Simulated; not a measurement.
**Li4Be3P3ClO12: a single-point run**

The task is a single point on Li4Be3P3ClO12 that gives the gradients at the nuclei.

Computed with the unnamed code (Kohn-Sham DFT, with the functional, basis and potentials that each input names, unless a step's input says otherwise).

## (1) The starting structure

The structure is cubic, space group P-43n (No. 218). Conventional cell: a = 8.115 Å, b = 8.115 Å, c = 8.115 Å, α = 90.00°, β = 90.00°, γ = 90.00°. Around Li (site symmetry 3) lie 3 O at 2.01 Å and 1 Cl at 2.46 Å. Be (site symmetry -4) is surrounded by 4 O at 1.63 Å. P (site symmetry -4) is surrounded by 4 O at 1.55 Å. Cl (site symmetry 23) has 4 Li at 2.46 Å as nearest neighbours. O (site symmetry 1) is surrounded by 1 P at 1.55 Å and 1 Be at 1.63 Å and 1 Li at 2.01 Å.

Coordinates:

```
CELL_PARAMETERS angstrom
8.11474 0.00000 0.00000
0.00000 8.11474 0.00000
0.00000 0.00000 8.11474
ATOMIC_POSITIONS crystal
Li 0.32480 0.32480 0.67521
Li 0.67521 0.32480 0.32480
Li 0.17520 0.82479 0.82479
Li 0.82479 0.17520 0.82479
Li 0.17520 0.17520 0.17520
Li 0.82479 0.82479 0.17520
Li 0.67521 0.67521 0.67521
Li 0.32480 0.67521 0.32480
Be 0.50000 0.75000 0.00000
Be 0.25000 0.00000 0.50000
Be 0.00000 0.50000 0.25000
Be 0.50000 0.25000 0.00000
Be 0.00000 0.50000 0.75000
Be 0.75000 0.00000 0.50000
P 0.50000 0.00000 0.25000
P 0.00000 0.25000 0.50000
P 0.25000 0.50000 0.00000
P 0.00000 0.75000 0.50000
P 0.50000 0.00000 0.75000
P 0.75000 0.50000 0.00000
Cl 0.50000 0.50000 0.50000
Cl 0.00000 0.00000 0.00000
O 0.36411 0.08258 0.64403
O 0.63589 0.91742 0.64403
O 0.08258 0.64403 0.36411
O 0.36411 0.91742 0.35597
O 0.63589 0.08258 0.35597
O 0.64403 0.36411 0.08258
O 0.41742 0.86411 0.85597
O 0.91742 0.35597 0.36411
O 0.85597 0.58258 0.13589
O 0.64403 0.63589 0.91742
O 0.13589 0.85597 0.58258
O 0.58258 0.13589 0.85597
O 0.91742 0.64403 0.63589
O 0.13589 0.14403 0.41742
O 0.35597 0.63589 0.08258
O 0.14403 0.58258 0.86411
O 0.08258 0.35597 0.63589
O 0.85597 0.41742 0.86411
O 0.86411 0.14403 0.58258
O 0.14403 0.41742 0.13589
O 0.58258 0.86411 0.14403
O 0.35597 0.36411 0.91742
O 0.86411 0.85597 0.41742
O 0.41742 0.13589 0.14403
```

## (2) The run

Contents of input.yaml:

```yaml
crystal:
  lattice:
    - [8.114744, 0.0, 0.0]
    - [0.0, 8.114744, 0.0]
    - [0.0, 0.0, 8.114744]
  atoms:
    - { symbol: Li, position: [0.324795, 0.324795, 0.675205] }
    - { symbol: Li, position: [0.675205, 0.324795, 0.324795] }
    - { symbol: Li, position: [0.175205, 0.824795, 0.824795] }
    - { symbol: Li, position: [0.824795, 0.175205, 0.824795] }
    - { symbol: Li, position: [0.175205, 0.175205, 0.175205] }
    - { symbol: Li, position: [0.824795, 0.824795, 0.175205] }
    - { symbol: Li, position: [0.675205, 0.675205, 0.675205] }
    - { symbol: Li, position: [0.324795, 0.675205, 0.324795] }
    - { symbol: Be, position: [0.5, 0.75, 0.0] }
    - { symbol: Be, position: [0.25, 0.0, 0.5] }
    - { symbol: Be, position: [0.0, 0.5, 0.25] }
    - { symbol: Be, position: [0.5, 0.25, 0.0] }
    - { symbol: Be, position: [0.0, 0.5, 0.75] }
    - { symbol: Be, position: [0.75, 0.0, 0.5] }
    - { symbol: P, position: [0.5, 0.0, 0.25] }
    - { symbol: P, position: [0.0, 0.25, 0.5] }
    - { symbol: P, position: [0.25, 0.5, 0.0] }
    - { symbol: P, position: [0.0, 0.75, 0.5] }
    - { symbol: P, position: [0.5, 0.0, 0.75] }
    - { symbol: P, position: [0.75, 0.5, 0.0] }
    - { symbol: Cl, position: [0.5, 0.5, 0.5] }
    - { symbol: Cl, position: [0.0, 0.0, 0.0] }
    - { symbol: O, position: [0.364113, 0.082576, 0.644029] }
    - { symbol: O, position: [0.635887, 0.917424, 0.644029] }
    - { symbol: O, position: [0.082576, 0.644029, 0.364113] }
    - { symbol: O, position: [0.364113, 0.917424, 0.355971] }
    - { symbol: O, position: [0.635887, 0.082576, 0.355971] }
    - { symbol: O, position: [0.644029, 0.364113, 0.082576] }
    - { symbol: O, position: [0.417424, 0.864113, 0.855971] }
    - { symbol: O, position: [0.917424, 0.355971, 0.364113] }
    - { symbol: O, position: [0.855971, 0.582576, 0.135887] }
    - { symbol: O, position: [0.644029, 0.635887, 0.917424] }
    - { symbol: O, position: [0.135887, 0.855971, 0.582576] }
    - { symbol: O, position: [0.582576, 0.135887, 0.855971] }
    - { symbol: O, position: [0.917424, 0.644029, 0.635887] }
    - { symbol: O, position: [0.135887, 0.144029, 0.417424] }
    - { symbol: O, position: [0.355971, 0.635887, 0.082576] }
    - { symbol: O, position: [0.144029, 0.582576, 0.864113] }
    - { symbol: O, position: [0.082576, 0.355971, 0.635887] }
    - { symbol: O, position: [0.855971, 0.417424, 0.864113] }
    - { symbol: O, position: [0.864113, 0.144029, 0.582576] }
    - { symbol: O, position: [0.144029, 0.417424, 0.135887] }
    - { symbol: O, position: [0.582576, 0.864113, 0.144029] }
    - { symbol: O, position: [0.355971, 0.364113, 0.917424] }
    - { symbol: O, position: [0.864113, 0.855971, 0.417424] }
    - { symbol: O, position: [0.417424, 0.135887, 0.144029] }
kpoints:
  mp_grid: { grid: [3, 3, 3] }
scf:
  occupations: { method: fermi_dirac, width: 0.02 }
  algorithm: density_mixing
hamiltonian:
  xc: pbe
  pseudopotentials: { kind: paw, source: jth }
output:
  forces: true
  stress: true
  populations: true
  efg:
    quadrupole_moments_barn: { Li: -0.0401, Be: 0.05288, Cl: -0.08112, O: -0.02558 }
    contact_densities: true
```

Launch:

```sh
dft run input.yaml --threads 1 --pin off --max-ram 2560MiB --backend cpu --events-out ev --progress --plain --runs-dir out
```

What it wrote:

```text
Warning: <dir> the checks of this Li dataset prove no rule for summing its radial tables, as where they were carried onto another mesh than they were made on, and Gregory's rule is taken, under which a leading mesh point left out moves its sums only by what lay on the interval it spanned. That does not make them correct, and they differ from Quantum ESPRESSO's on this file; a re-export a fraction of a mesh step off can move them. hamiltonian.pseudopotentials.radial_quadrature: simpson_from_first_knot sums it by `pw.x`'s rule; on a PAW file no value gives `pw.x`'s numbers. What more to know: hamiltonian.pseudopotentials.radial_quadrature, in the input reference
Warning: <dir> the checks of this Be dataset prove no rule for summing its radial tables, as where they were carried onto another mesh than they were made on, and Gregory's rule is taken, under which a leading mesh point left out moves its sums only by what lay on the interval it spanned. That does not make them correct, and they differ from Quantum ESPRESSO's on this file; a re-export a fraction of a mesh step off can move them. hamiltonian.pseudopotentials.radial_quadrature: simpson_from_first_knot sums it by `pw.x`'s rule; on a PAW file no value gives `pw.x`'s numbers. What more to know: hamiltonian.pseudopotentials.radial_quadrature, in the input reference
Warning: <dir> the checks of this P dataset prove no rule for summing its radial tables, as where they were carried onto another mesh than they were made on, and Gregory's rule is taken, under which a leading mesh point left out moves its sums only by what lay on the interval it spanned. That does not make them correct, and they differ from Quantum ESPRESSO's on this file; a re-export a fraction of a mesh step off can move them. hamiltonian.pseudopotentials.radial_quadrature: simpson_from_first_knot sums it by `pw.x`'s rule; on a PAW file no value gives `pw.x`'s numbers. What more to know: hamiltonian.pseudopotentials.radial_quadrature, in the input reference
Warning: <dir> the checks of this Cl dataset prove no rule for summing its radial tables, as where they were carried onto another mesh than they were made on, and Gregory's rule is taken, under which a leading mesh point left out moves its sums only by what lay on the interval it spanned. That does not make them correct, and they differ from Quantum ESPRESSO's on this file; a re-export a fraction of a mesh step off can move them. hamiltonian.pseudopotentials.radial_quadrature: simpson_from_first_knot sums it by `pw.x`'s rule; on a PAW file no value gives `pw.x`'s numbers. What more to know: hamiltonian.pseudopotentials.radial_quadrature, in the input reference
Warning: <dir> the checks of this O dataset prove no rule for summing its radial tables, as where they were carried onto another mesh than they were made on, and Gregory's rule is taken, under which a leading mesh point left out moves its sums only by what lay on the interval it spanned. That does not make them correct, and they differ from Quantum ESPRESSO's on this file; a re-export a fraction of a mesh step off can move them. hamiltonian.pseudopotentials.radial_quadrature: simpson_from_first_knot sums it by `pw.x`'s rule; on a PAW file no value gives `pw.x`'s numbers. What more to know: hamiltonian.pseudopotentials.radial_quadrature, in the input reference
Warning: RAYON_NUM_THREADS=1 ignored (pool sized by the plan → 1); use --threads N
Engine: dft, aarch64-unknown-linux-gnu
Pseudopotentials: kind: paw
Pseudopotential: Li, paw, valence charge 3, recommended cutoff 1170 eV (normal), Li.paw
Pseudopotential: Be, paw, valence charge 4, recommended cutoff 1080 eV (normal), Be.paw
Pseudopotential: P, paw, valence charge 5, recommended cutoff 840 eV (normal), P.paw
Pseudopotential: Cl, paw, valence charge 7, recommended cutoff 930 eV (normal), Cl.paw
Pseudopotential: O, paw, valence charge 6, recommended cutoff 1380 eV (normal), O.paw
Functional definition: PBE
  parameter kappa = 0.804
  parameter beta = 0.06672455060314922
  exchange = pbe_x(kappa = kappa, mu = beta*pi^2/3)
  correlation = pbe_c(beta = beta)
Error: memory limit exceeded: the `scf loop` phase needs 3.38 GiB against the run's memory maximum of 2.50 GiB; largest carriers: eigensolver slots 0.63 GiB, wavefunctions 0.61 GiB, density mixer 0.52 GiB, ion tables 0.51 GiB, unmodelled-tail allowance 0.28 GiB; this run sums exchange and correlation above basis.xc_grid: 1 (its plan line states the level, which a resume's fixed deck keeps): xc box scratch, where this phase holds it, is freed by typing basis.xc_grid: 1 where that is served, the dense box, on which forces and the stress change with where the atoms sit on the grid; above 1 it holds sets of fields, each of the dense FFT grid's size, one where xc_sum_sets_ram_shed is told, and more where that grid is small for the threads, which a lower --threads can ease, or where more sets divide its points along the first axis more evenly among the threads; basis.xc_grid: 2 can take less where it holds more than four sets; beside a kernel that the sum folds it holds no such fields, which stand under nonlocal-correlation fold; on files that bring a core charge a lower level frees more under converged xc re-evaluation or converged xc re-evaluation excess, where this phase holds it, and far more under ion tables or, behind the SCF, source scf tables, which hold that charge on the exchange–correlation grid, the cube of the level in points for each point of the dense grid (where the key is left out runs that use forces, runs that use the stress, dielectric runs by a finite field, finite-displacement phonons, runs of phonons.displacement_patterns under a GGA or a meta-GGA, phonons by method: dfpt, dielectric runs by the response, runs on support functions, runs on PAW files under a meta-GGA or a hybrid on one, runs at kind: all_electron or under a hybrid on a GGA, runs under a text's formulas of a gradient, and runs on PAW files that evaluate rPW86 or Becke's exchange or LYP's correlation can take a finer level, which can go by the root key accuracy; a number is taken as typed; a frozen pass over a finer state takes that state's level too); a lower level also moves a phonon response's frequencies, a U that a linear-response series measures and a field's Born charges, by the response (dielectric, § Limitations, in the input reference) or by a finite field; with basis.ecutrho_ratio left out a phonons.method: dfpt run under a GGA can take a denser grid at level 1, and more memory; under checkpoint.post_process_only, output.atomic_orbital_hamiltonian's pass stands at its saved state's level: that level is lowered only in the run that saves the state, and a lower --threads takes less chiefly on a dense grid that is small for the threads; a spill directory would not be enough: with 4 of 4 wavefunction blocks spilled the largest phase would still need 2.93 GiB
with nothing else changed it takes a maximum of at least 3.39 GiB, with nothing to spare, and 3.72 GiB leaves up to a tenth: --max-ram 3.72GiB where that set the maximum, else more of the term that did, and with no share typed, where 3.72 GiB is over 0.88 of the host's memory or its container's limit, a share of 0.88 or more that holds the maximum too (--max-ram-frac F), where one does; The budget is ten elevenths of this run's memory maximum, which was set by `override`, `--max-ram`. Only more of that lifts it, as far as the next of its terms, where there is one: `probe`, the memory found free on the host or within its container's limit (plus what this process already holds); `hard-limit-fraction`, `--max-ram-frac`'s share of the host's memory or its container's limit, at most the whole. Or run on fewer --threads (every phase holds memory for each worker), or reduce the deck (k-points, bands, cutoff, basis.xc_grid; a resume cannot: its deck is fixed); --dry-run prints the memory plan (there is none under scf.eigensolver.kind: dense, nor of a phonons: deck that is refused for the q-mesh of its integrals; under relax.cell it leaves out what runs after the relaxation; the manual's page Python interface lists what else it leaves out, under The engine at run.memory_plan())
```

Run time: 5 s. Hardware: 1 thread of Arm Neoverse V1, shared host; peak memory 0.39 GiB.

## (3) Diagnosis

The run ended at the input check. Its message: «memory limit exceeded: the `scf loop` phase needs 3.38 GiB against the run's memory maximum of 2.50 GiB; largest carriers: eigensolver slots 0.63 GiB, wavefunctions 0.61 GiB, density mixer 0.52 GiB, ion tables 0.51 GiB ...»

The run needs more memory than it was given. It asks for 3.38 GiB, and 2.50 GiB are there.

What to do: raise the memory limit.

## (4) What came out

```
quantity              value
  ending            refused
   cause  not enough memory
```

Nothing from this run should be quoted.
